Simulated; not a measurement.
# CdTe: interstitial N, part 2 of 4

Aim: put interstitial N into a supercell of CdTe (P3_121 host), relax it, and see where its spin, its levels and any extra charge sit.

DFT PBE, scalar-relativistic, plane waves, PAW. The steps go on from the part before.

## (3) Relaxing the defect cell

Atoms within 3.2 Å of the site are nudged at random by about 0.03 Å, and the nearest get small starting moments, so that symmetry and spin can break.

input.yaml reads:

```yaml
crystal:
  lattice:
    - [13.872079, 0.0, 0.0]
    - [-6.936039, 12.013573, 0.0]
    - [0.0, 0.0, 10.500072]
  atoms:
    - { symbol: Cd, position: [0.168706, 0.0, 0.333333] }
    - { symbol: Cd, position: [0.168706, 0.333333, 0.333333] }
    - { symbol: Cd, position: [0.168706, 0.666667, 0.333333] }
    - { symbol: Cd, position: [0.502039, 0.0, 0.333333] }
    - { symbol: Cd, position: [0.502039, 0.333333, 0.333333] }
    - { symbol: Cd, position: [0.502039, 0.666667, 0.333333] }
    - { symbol: Cd, position: [0.835372, 0.0, 0.333333] }
    - { symbol: Cd, position: [0.835372, 0.333333, 0.333333] }
    - { symbol: Cd, position: [0.835372, 0.666667, 0.333333] }
    - { symbol: Cd, position: [0.0, 0.168706, 0.666667] }
    - { symbol: Cd, position: [0.0, 0.502039, 0.666667] }
    - { symbol: Cd, position: [0.0, 0.835372, 0.666667] }
    - { symbol: Cd, position: [0.333333, 0.168706, 0.666667] }
    - { symbol: Cd, position: [0.333333, 0.502039, 0.666667] }
    - { symbol: Cd, position: [0.333333, 0.835372, 0.666667] }
    - { symbol: Cd, position: [0.666667, 0.168706, 0.666667] }
    - { symbol: Cd, position: [0.666667, 0.502039, 0.666667] }
    - { symbol: Cd, position: [0.666667, 0.835372, 0.666667] }
    - { symbol: Cd, position: [0.164628, 0.164628, 0.0] }
    - { symbol: Cd, position: [0.164628, 0.497961, 0.0] }
    - { symbol: Cd, position: [0.164628, 0.831294, 0.0] }
    - { symbol: Cd, position: [0.4974538045, 0.1633044237, -0.0022947906] }
    - { symbol: Cd, position: [0.497961, 0.497961, 0.0] }
    - { symbol: Cd, position: [0.497961, 0.831294, 0.0] }
    - { symbol: Cd, position: [0.8296048134, 0.162667494, -0.0016164964], spin: 0.5 }
    - { symbol: Cd, position: [0.8334311643, 0.497249482, -0.0001435841] }
    - { symbol: Cd, position: [0.831294, 0.831294, 0.0] }
    - { symbol: Te, position: [0.167548, 0.0, 0.833333] }
    - { symbol: Te, position: [0.167548, 0.333333, 0.833333] }
    - { symbol: Te, position: [0.167548, 0.666667, 0.833333] }
    - { symbol: Te, position: [0.500881, 0.0, 0.833333] }
    - { symbol: Te, position: [0.500881, 0.333333, 0.833333] }
    - { symbol: Te, position: [0.500881, 0.666667, 0.833333] }
    - { symbol: Te, position: [0.834214, 0.0, 0.833333] }
    - { symbol: Te, position: [0.8340976629, 0.3316807793, 0.8294311775], spin: 0.5 }
    - { symbol: Te, position: [0.834214, 0.666667, 0.833333] }
    - { symbol: Te, position: [0.0, 0.167548, 0.166667] }
    - { symbol: Te, position: [0.0, 0.500881, 0.166667] }
    - { symbol: Te, position: [0.0, 0.834214, 0.166667] }
    - { symbol: Te, position: [0.333333, 0.167548, 0.166667] }
    - { symbol: Te, position: [0.333333, 0.500881, 0.166667] }
    - { symbol: Te, position: [0.333333, 0.834214, 0.166667] }
    - { symbol: Te, position: [0.6658983833, 0.1652620554, 0.1674487409], spin: 0.5 }
    - { symbol: Te, position: [0.666667, 0.500881, 0.166667] }
    - { symbol: Te, position: [0.666667, 0.834214, 0.166667] }
    - { symbol: Te, position: [0.165786, 0.165786, 0.5] }
    - { symbol: Te, position: [0.165786, 0.499119, 0.5] }
    - { symbol: Te, position: [0.165786, 0.832452, 0.5] }
    - { symbol: Te, position: [0.499119, 0.165786, 0.5] }
    - { symbol: Te, position: [0.499119, 0.499119, 0.5] }
    - { symbol: Te, position: [0.499119, 0.832452, 0.5] }
    - { symbol: Te, position: [0.832452, 0.165786, 0.5] }
    - { symbol: Te, position: [0.832452, 0.499119, 0.5] }
    - { symbol: Te, position: [0.832452, 0.832452, 0.5] }
    - { symbol: "N", position: [0.748853003, 0.2524408135, 0.0073807822], spin: 0.5 }
magnetization:
  spin_polarized: true
basis:
  ecutwfc: 420
  fft_grid_basis: typed
kpoints:
  mp_grid: { grid: [3, 3, 1] }
hamiltonian:
  xc: pbe
  pseudopotentials: { kind: paw }
scf:
  occupations: { method: gaussian, width: 0.05 }
output:
  forces: true
  stress: false
  eigenvalues: false
  bader: false
  write_density: false
  volumetric_format: npy
  populations: true
relax:
  adjacent_minimum: "off"
  max_steps: 30
  f_tol: 0.05
```

Launch:

```console
> dft run input.yaml --threads 8 --pin off --max-ram 16384MiB --backend cpu --events-out ev --progress --plain --runs-dir out
```

Output:

```text
settings of this run that can trade accuracy for cost: output.eigenvalues: false. Do not mix this run's numbers with those of runs without the same settings; the input reference describes each key
Warning: RAYON_NUM_THREADS=8 ignored (pool sized by the plan → 8); use --threads N
Engine: dft, aarch64-unknown-linux-gnu
Pseudopotentials: kind: paw
Pseudopotential: Cd, paw, valence charge 20, recommended cutoff 420 eV (normal), Cd.paw
Pseudopotential: Te, paw, valence charge 16, recommended cutoff 420 eV (normal), Te.paw
Pseudopotential: N, paw, valence charge 5, recommended cutoff 420 eV (normal), N.paw
Functional definition: PBE
  parameter kappa = 0.804
  parameter beta = 0.06672455060314922
  exchange = pbe_x(kappa = kappa, mu = beta*pi^2/3)
  correlation = pbe_c(beta = beta)
Crystal: 55 atoms, lattice volume = 1749.871 Å³
Basis set: ecut = 420 eV, 34145 PW (Γ), exchange–correlation on 192×192×144 points (8 copies of the dense FFT grid, shifted against one another)
Bands: 588, of which v1, the nominal top of the filled ones, is band 489 counted from 1 (488 counted from 0)
Symmetry: 1 space group operations
Space group: P1 (ITA 1), of the structure as read, at distance tolerance 1.2e-4 Å
Magnetic group: BNS 1.1 (UNI 1), of the structure as read, at distance tolerance 1.2e-4 Å
k-points: 5 of 9 (time reversal used)
Non-local potential: Cd, projectors of the file, l = 0: 3, l = 1: 2, l = 2: 2, l = 3: 1
Non-local potential: Te, projectors of the file, l = 0: 2, l = 1: 2, l = 2: 2, l = 3: 2
Non-local potential: N, projectors of the file, l = 0: 2, l = 1: 2, l = 2: 1
PAW form: soft (Blöchl's): semilocal exchange-correlation on the pseudo side does not see the compensation charge
PAW one-centre angular grid: Cd, 590 points (default); XC on 64 Gauss nodes
PAW one-centre angular grid: Te, 590 points (default); XC on 64 Gauss nodes
PAW one-centre angular grid: N, 110 points (default); XC on 64 Gauss nodes
Initial density: superposition of atomic densities (chi_scale 0.1, normalization cell, long waves kept (reshape's long-wave potential 0.35 eV rms))
Starting moments: Σ|m| = 2 μB on 4 of 55 sites
Initial wavefunctions: pseudopotential atomic-orbital guess
Functional: x = pbe(κ = 0.804, μ = 0.2195149727645171), c = pbe(β = 0.06672455060314922)
SCF iter   1: F=—  HF=-411735.801296 eV  |F-HF|=—  |Δ(HF+E_count)|=         —  Δρ=1.56e-2 (↑1.56e-2 ↓1.44e-2)  dr2=4.88e1  dr2_m=5.49e-1  M=0.906 μB ∫|m|=1.074 μB  β_m=0.30  ethr=3.10e-3  ⟨swp⟩=6.0  Hψ=20830  notcnv=0  defer=349
preconditioner: auto → Kerker (q_TF=auto, 2.476 Å⁻¹)  [metal: Δε(μ)=0.009 eV  Ē_g=10.493 eV  σ=0.050 eV  W_gap=0.10  n_scr=464 (ndim 8)  ℏωp=19.7 eV  f_vac=0.043  D(μ)=10.84/eV (n_scr^D=32)]
spin=Collinear: Kerker preconditioning applied to the charge; magnetization (m = ρ↑ − ρ↓) channel mixes plain (no charge-response kernel on spin).
SCF iter   2: F=—  HF=-411732.038188 eV  |F-HF|=—  |Δ(HF+E_count)|=    3.76e0  Δρ=1.09e-2 (↑1.09e-2 ↓1.04e-2)  dr2=2.07e1  dr2_m=2.79e-1  M=0.777 μB ∫|m|=0.904 μB  β_m=0.30  ethr=3.10e-3  ⟨swp⟩=2.0  Hψ=6873  notcnv=0  defer=650
preconditioner: auto → Resta (q_TF=auto, 2.476 Å⁻¹)  ε∞=4.4  [insulator: Δε(μ)=0.050 eV  Ē_g=10.599 eV  σ=0.050 eV  W_gap=0.52  n_scr=464 (ndim 8)  ℏωp=19.7 eV  f_vac=0.044  D(μ)=7.22/eV (n_scr^D=20)  ε∞_Penn≈4.4]
spin=Collinear: Resta preconditioning applied to the charge; magnetization (m = ρ↑ − ρ↓) channel mixes plain (no charge-response kernel on spin).
SCF iter   3: F=—  HF=-411728.375629 eV  |F-HF|=—  |Δ(HF+E_count)|=    3.66e0  Δρ=6.84e-3 (↑6.52e-3 ↓6.84e-3)  dr2=9.38e0  dr2_m=1.42e-1  M=1.222 μB ∫|m|=1.302 μB  β_m=0.30  ethr=2.11e-3  ⟨swp⟩=2.2  Hψ=7517  notcnv=0  defer=846
SCF iter   4: F=—  HF=-411726.953963 eV  |F-HF|=—  |Δ(HF+E_count)|=    1.42e0  Δρ=3.74e-3 (↑3.69e-3 ↓3.74e-3)  dr2=1.38e0  dr2_m=7.42e-2  M=1.221 μB ∫|m|=1.289 μB  β_m=0.30  ethr=9.60e-4  ⟨swp⟩=2.8  Hψ=6894  notcnv=0  defer=908
SCF iter   5: F=—  HF=-411726.839715 eV  |F-HF|=—  |Δ(HF+E_count)|=   1.14e-1  Δρ=2.66e-3 (↑2.11e-3 ↓2.66e-3)  dr2=2.23e-1  dr2_m=4.81e-2  M=1.020 μB ∫|m|=1.147 μB  β_m=0.30  ethr=1.41e-4  ⟨swp⟩=3.3  Hψ=9333  notcnv=0  defer=908
SCF iter   6: F=—  HF=-411726.839413 eV  |F-HF|=—  |Δ(HF+E_count)|=   3.02e-4  Δρ=1.47e-3 (↑1.38e-3 ↓1.47e-3)  dr2=4.20e-2  dr2_m=2.42e-2  M=1.030 μB ∫|m|=1.158 μB  β_m=0.30  ethr=2.29e-5  ⟨swp⟩=2.3  Hψ=8208  notcnv=0  defer=904
SCF iter   7: F=—  HF=-411726.851672 eV  |F-HF|=—  |Δ(HF+E_count)|=   1.23e-2  Δρ=9.99e-4 (↑9.99e-4 ↓8.95e-4)  dr2=1.16e-2  dr2_m=1.25e-2  M=1.044 μB ∫|m|=1.174 μB  β_m=0.30  ethr=4.30e-6  ⟨swp⟩=2.0  Hψ=7631  notcnv=0  defer=904
SCF iter   8: F=—  HF=-411726.856545 eV  |F-HF|=—  |Δ(HF+E_count)|=   4.87e-3  Δρ=7.19e-4 (↑6.65e-4 ↓7.19e-4)  dr2=1.32e-3  dr2_m=7.39e-3  M=1.023 μB ∫|m|=1.167 μB  β_m=0.30  ethr=1.19e-6  ⟨swp⟩=2.0  Hψ=7970  notcnv=0  defer=904
SCF iter   9: F=—  HF=-411726.859605 eV  |F-HF|=—  |Δ(HF+E_count)|=   3.06e-3  Δρ=5.41e-4 (↑4.87e-4 ↓5.41e-4)  dr2=4.38e-4  dr2_m=4.16e-3  M=1.020 μB ∫|m|=1.169 μB  β_m=0.30  ethr=1.36e-7  ⟨swp⟩=2.0  Hψ=9184  notcnv=0  defer=904
Mixer restart at iter 9: flushing history
spin-set hold released at iteration 9 (site moments contracting): the magnetisation degrees of freedom join the quasi-Newton model from the next iteration; the mixer history was flushed
SCF iter  10: F=—  HF=-411726.860912 eV  |F-HF|=—  |Δ(HF+E_count)|=   1.31e-3  Δρ=3.93e-4 (↑3.74e-4 ↓3.93e-4)  dr2=1.21e-4  dr2_m=2.33e-3  M=1.020 μB ∫|m|=1.172 μB  β_m=0.65  ethr=4.48e-8  ⟨swp⟩=2.6  Hψ=9104  notcnv=0  defer=904
SCF iter  11: F=—  HF=-411726.863141 eV  |F-HF|=—  |Δ(HF+E_count)|=   2.23e-3  Δρ=2.11e-4 (↑6.99e-5 ↓2.11e-4)  dr2=2.27e-3  dr2_m=1.39e-4  M=1.010 μB ∫|m|=1.174 μB  β_m=0.51  ethr=1.24e-8  ⟨swp⟩=3.5  Hψ=13142  notcnv=0  defer=904
SCF iter  12: F=—  HF=-411726.862964 eV  |F-HF|=—  |Δ(HF+E_count)|=   1.77e-4  Δρ=4.86e-5 (↑4.51e-5 ↓4.86e-5)  dr2=9.79e-6  dr2_m=3.30e-5  M=1.013 μB ∫|m|=1.177 μB  β_m=0.76  ethr=1.24e-8  ⟨swp⟩=3.0  Hψ=11235  notcnv=0  defer=904
SCF iter  13: F=—  HF=-411726.862999 eV  |F-HF|=—  |Δ(HF+E_count)|=   3.47e-5  Δρ=1.17e-5 (↑6.71e-6 ↓1.17e-5)  dr2=2.48e-6  dr2_m=1.13e-6  M=1.012 μB ∫|m|=1.177 μB  β_m=0.86  ethr=1.00e-9  ⟨swp⟩=4.0  Hψ=15719  notcnv=0
SCF iter  14: F=-411726.863000 eV  HF=-411726.863000 eV  |F-HF|=4.73e-7  |Δ(HF+E_count)|=   1.27e-6  Δρ=3.29e-6 (↑3.29e-6 ↓2.71e-6)  dr2=7.05e-7  dr2_m=6.99e-8  M=1.012 μB ∫|m|=1.176 μB  ethr=2.54e-10  ⟨swp⟩=2.5  Hψ=12026  notcnv=0
SCF 1 converged in 14 iterations: F = -411726.863000 eV  dr2 = 7.05e-7
relax step   1: F+E_penalty+E_count = -411726.86299968 eV  Δ(F+E_penalty+E_count) = +0.000e0 eV  max|allowed force component| = 2.272e0 eV/Å  Δτ_max = 0.0000 Å  (14 SCF iters, dr2 threshold 6.25e-5 eV, accepted)
[... from here on, the SCF cycles and remarks between the steps are left out ...]
relax step   2: F+E_penalty+E_count = -411727.36727859 eV  Δ(F+E_penalty+E_count) = -5.043e-1 eV  max|allowed force component| = 3.155e-1 eV/Å  Δτ_max = 0.1947 Å  (8 SCF iters, dr2 threshold 1.00e-4 eV, accepted)
relax step   3: F+E_penalty+E_count = -411727.45018378 eV  Δ(F+E_penalty+E_count) = -8.291e-2 eV  max|allowed force component| = 2.412e-1 eV/Å  Δτ_max = 0.1499 Å  (9 SCF iters, dr2 threshold 6.22e-6 eV, accepted)
relax step   4: F+E_penalty+E_count = -411727.57149722 eV  Δ(F+E_penalty+E_count) = -1.213e-1 eV  max|allowed force component| = 5.463e-1 eV/Å  Δτ_max = 0.2000 Å  (9 SCF iters, dr2 threshold 3.64e-6 eV, accepted)
relax step   5: F+E_penalty+E_count = -411727.76021257 eV  Δ(F+E_penalty+E_count) = -1.887e-1 eV  max|allowed force component| = 1.084e0 eV/Å  Δτ_max = 0.1908 Å  (7 SCF iters, dr2 threshold 1.00e-4 eV, accepted)
relax step   6: F+E_penalty+E_count = -411728.03522358 eV  Δ(F+E_penalty+E_count) = -2.750e-1 eV  max|allowed force component| = 1.352e0 eV/Å  Δτ_max = 0.1947 Å  (8 SCF iters, dr2 threshold 1.00e-4 eV, accepted)
relax step   7: F+E_penalty+E_count = -411728.29550162 eV  Δ(F+E_penalty+E_count) = -2.603e-1 eV  max|allowed force component| = 7.382e-1 eV/Å  Δτ_max = 0.1944 Å  (7 SCF iters, dr2 threshold 1.00e-4 eV, accepted)
relax step   8: F+E_penalty+E_count = -411728.50159212 eV  Δ(F+E_penalty+E_count) = -2.061e-1 eV  max|allowed force component| = 4.383e-1 eV/Å  Δτ_max = 0.2000 Å  (7 SCF iters, dr2 threshold 1.00e-4 eV, accepted)
SCF iter   1: F=—  HF=-411728.574508 eV  |F-HF|=—  |Δ(HF+E_count)|=         —  Δρ=2.44e-3 (↑2.30e-3 ↓2.44e-3)  dr2=1.96e-1  dr2_m=2.90e-2  M=0.974 μB ∫|m|=1.080 μB  β_m=0.30  ethr=1.82e-4  ⟨swp⟩=7.0  Hψ=19502  notcnv=0  defer=902
preconditioner: auto → Resta (q_TF=auto, 2.476 Å⁻¹)  ε∞=4.2  [insulator: Δε(μ)=0.096 eV  Ē_g=10.921 eV  σ=0.050 eV  W_gap=0.82  n_scr=464 (ndim 8)  ℏωp=19.7 eV  f_vac=0.068  D(μ)=2.87/eV (n_scr^D=6)  ε∞_Penn≈4.2]
spin=Collinear: Resta preconditioning applied to the charge; magnetization (m = ρ↑ − ρ↓) channel mixes plain (no charge-response kernel on spin).
SCF iter   2: F=—  HF=-411728.568817 eV  |F-HF|=—  |Δ(HF+E_count)|=   5.69e-3  Δρ=1.58e-3 (↑1.58e-3 ↓1.58e-3)  dr2=6.40e-2  dr2_m=1.51e-2  M=0.978 μB ∫|m|=1.081 μB  β_m=0.46  ethr=2.00e-5  ⟨swp⟩=2.0  Hψ=9240  notcnv=0  defer=902
SCF iter   3: F=—  HF=-411728.580365 eV  |F-HF|=—  |Δ(HF+E_count)|=   1.15e-2  Δρ=7.51e-4 (↑7.14e-4 ↓7.51e-4)  dr2=1.98e-2  dr2_m=2.64e-3  M=0.990 μB ∫|m|=1.088 μB  β_m=0.50  ethr=6.55e-6  ⟨swp⟩=2.0  Hψ=8789  notcnv=0  defer=902
Step cancelled. What follows is not a result of the run: it is the report of the last solve that finished, which converged after 7 SCF iterations.
Magnetization: 0.9878 μB (488.9939 up, 488.0061 down)
Absolute magnetization: 1.0938 μB (∫|ρ↑−ρ↓|, with the PAW one-centre terms)
Spin contamination: 0.0246 ħ² per cell (⟨S²⟩ above its minimum at these occupations)
Per-site moments (μB) at R_I (Å): [(0.00013540185687186537, 1.1953134052710346), (0.00015782569313998017, 1.1907426684743085), (0.0005113324055329263, 1.1917249308974525), (-0.0010020882785913357, 1.1725488279530183), (0.002688125624320866, 1.1952459837030491), (0.0019427362576268554, 1.1909106251169346), (0.0005221174179952644, 1.1865270406356874), (0.0037493911496682096, 1.174985943126807), (0.004259119471583787, 1.1840877158150707), (0.005779489241586376, 1.189033433885813), (0.0021778266834438045, 1.1747344476700654), (0.000256603830659967, 1.183528658824743), (0.007505409411328334, 1.187357083797038), (0.00010625110170464202, 1.1941781184281532), (0.0008261438469543315, 1.185113025088985), (0.0005923967911862872, 1.190056868830803), (0.0004106298917428546, 1.1795393780418204), (0.00021634353824911913, 1.1902552747908883), (0.000779890195427082, 1.2018773285241477), (-0.00013312053998520642, 1.1903789074714186), (0.00026932891312945415, 1.1845299966167058), (0.006435498797877407, 0.9361862287628158), (0.0030093587521860267, 1.1865510894545348), (0.0011281503592191083, 1.1833574346629958), (0.008375697115404028, 0.9589773942924933), (0.0011063602256225528, 0.9893983478679451), (0.001963848077605232, 1.1774239470064638), (0.004371215882965401, 1.1908571949921496), (0.0023075151148623067, 1.189033433885813), (0.002161254141739494, 1.1747344476700654), (0.002482240003483282, 1.175175699755752), (0.017178261499795525, 1.1834347779276195), (0.00366475538681536, 1.1833574346629958), (0.01614692862314034, 1.1919337694635916), (0.022727182161112226, 1.1790830187137016), (0.0030492913774160255, 1.1774239470064638), (0.001001334831483932, 1.1865270406356874), (0.0032517891481295253, 1.174985943126807), (0.00299703328791996, 1.1845299966167058), (0.0009781354790683273, 1.1952459837030491), (0.0021226617928436003, 1.1865510894545348), (0.0008689907205498231, 1.1725488279530183), (0.07757635261765104, 0.84802528841592), (0.00924856321215295, 1.1805191285010184), (0.0026123092706943204, 1.195550656774025), (0.0026952584028273096, 1.190647509004616), (0.000829788873553006, 1.1823554529138556), (0.00102606330144848, 1.1957531043309442), (0.04499399033051396, 1.190056868830803), (0.007135203622696763, 1.1909106251169346), (0.002847547615442843, 1.1823787376132808), (0.030886459688844434, 1.1751951049818041), (0.006146930298918084, 1.1775483622528518), (0.003000877927728021, 1.1902552747908883), (0.14000142136695135, 0.84802528841592)]
Free energy (F): -411728.501592 eV
Harris-Foulkes:  -411728.501591 eV  (|F-HF|=1.34e-6)
Internal energy: -411728.497921 eV  (E = F + TS)
E sigma→0 (E₀):  -411728.499756 eV
Entropy (-TS):   -0.003671 eV (-0.067 meV/atom)
Fermi energy:    8.292398 eV
--- Per-component energies (eV) ---
  E_band       = -20640.428950
  E_kinetic    = 18610.855245
  E_local      = -137572.385794  (includes V_loc(G=0)·N_el)
  E_nonlocal   = -7424.671357
  E_hartree    = 69739.994644
  E_xc         = -8170.183181
  E_vxc        = -8848.378907  (∫ρ·V_xc dr)
  E_paw        = -236271.012898  (= ΣΔE_a)
  E_vpaw       = -24885.762379  (= ΣTr[D̂ρ^β])
  E_aug_tail   = -0.004403  (compensation charges beyond the density's cutoff)
  E_ewald      = -110641.090177
  E_smearing   = -0.003671  (= −TS)
  E_closure    = -0.000000  (closes the sum)
  Σ components = -411728.501592   (vs F -411728.501592, Δ=0.00e0)
--- Forces (eV/Å), atoms counted from 1 ---
  atom   1  Cd     0.00019305     0.00509783    -0.00634744
  atom   2  Cd    -0.00094022    -0.00624932    -0.00680517
  atom   3  Cd     0.01714908     0.01712090     0.01076476
  atom   4  Cd     0.01834774     0.02235624     0.00213587
  atom   5  Cd     0.01819244     0.00920430     0.00683551
  atom   6  Cd    -0.00053225     0.03403775     0.00764081
  atom   7  Cd     0.01479640    -0.00713811     0.00279303
  atom   8  Cd     0.10807736     0.03067287    -0.01362494
  atom   9  Cd     0.02923450     0.00938930    -0.01279468
  atom  10  Cd    -0.02706894    -0.01358059     0.01719036
  atom  11  Cd    -0.06822929     0.04448343    -0.00648890
  atom  12  Cd    -0.05811286    -0.01497183     0.02037815
  atom  13  Cd    -0.00487083    -0.01480409     0.02799144
  atom  14  Cd     0.00966902     0.00832882     0.00798168
  atom  15  Cd     0.00435386     0.00202513    -0.03413621
  atom  16  Cd    -0.01476764     0.02087408     0.02897987
  atom  17  Cd     0.00772997     0.06620791     0.01740856
  atom  18  Cd    -0.00167103     0.01720987    -0.00480086
  atom  19  Cd     0.00960483    -0.01152471    -0.00278632
  atom  20  Cd    -0.00260663    -0.01249658    -0.00537613
  atom  21  Cd    -0.00926559    -0.00725745    -0.00950267
  atom  22  Cd    -0.04058988    -0.02950834    -0.06102998
  atom  23  Cd     0.00842459    -0.00743673    -0.01347813
  atom  24  Cd     0.02796210     0.03146885     0.01223953
  atom  25  Cd    -0.06205413    -0.02278402     0.00760690
  atom  26  Cd    -0.05981804    -0.16940989     0.01245558
  atom  27  Cd    -0.01376276    -0.03715070    -0.03751500
  atom  28  Te    -0.00749869     0.02559542    -0.00262973
  atom  29  Te     0.01681038    -0.00907723    -0.00337410
  atom  30  Te     0.00268504    -0.01112696     0.01658052
  atom  31  Te    -0.00987049    -0.00391893    -0.02190675
  atom  32  Te    -0.01674686     0.00050849    -0.01751466
  atom  33  Te    -0.01123810    -0.01614071    -0.00516254
  atom  34  Te    -0.01156533     0.01381033    -0.01632818
  atom  35  Te     0.01423595     0.04357194    -0.07493222
  atom  36  Te     0.01400691    -0.03334869    -0.03577085
  atom  37  Te     0.01734602     0.02116562     0.00742433
  atom  38  Te    -0.00360138     0.01660011    -0.00199444
  atom  39  Te    -0.00639657    -0.00490384     0.00428279
  atom  40  Te     0.01320860     0.00343539     0.03010736
  atom  41  Te    -0.01462683     0.00881030    -0.01053992
  atom  42  Te    -0.00781628     0.00511225     0.00855371
  atom  43  Te     0.06355669    -0.07124581    -0.18220416
  atom  44  Te     0.06279583     0.00634606    -0.01839663
  atom  45  Te    -0.00703989    -0.02127688    -0.02812736
  atom  46  Te    -0.00411938    -0.00027246    -0.00376463
  atom  47  Te    -0.03408831    -0.00761065    -0.00839879
  atom  48  Te     0.01373896     0.00916997    -0.00967052
  atom  49  Te    -0.02361664     0.02553384     0.03348980
  atom  50  Te     0.01767450    -0.00949603    -0.01289690
  atom  51  Te     0.00036620    -0.01127014    -0.00703575
  atom  52  Te    -0.04211272     0.02407783    -0.03029210
  atom  53  Te    -0.00374925     0.03229313     0.01497605
  atom  54  Te    -0.03130768     0.06024220    -0.03035087
  atom  55  N      0.08997426    -0.06086520     0.43834235
  max |Σ_I F_I| component: 4.50e-4 eV/Å
End of that report.
Error: SIGTERM received: cancelled by the caller after 3 completed SCF iterations
```

It took 43 min on 8 threads of Arm Neoverse V2, shared host.

```
step  energy from step 1 (eV)  largest force component (eV/Å)
   1                    0.000                           2.272
   2                   -0.504                           0.315
   3                   -0.587                           0.241
   4                   -0.708                           0.546
   5                   -0.897                           1.084
   6                   -1.172                           1.352
   7                   -1.433                           0.738
   8                   -1.639                           0.438
```

The walk ended before the forces met the tolerance; the lowest geometry on it is used below, as a partly relaxed defect.

(Continued in part 3 of 4.)
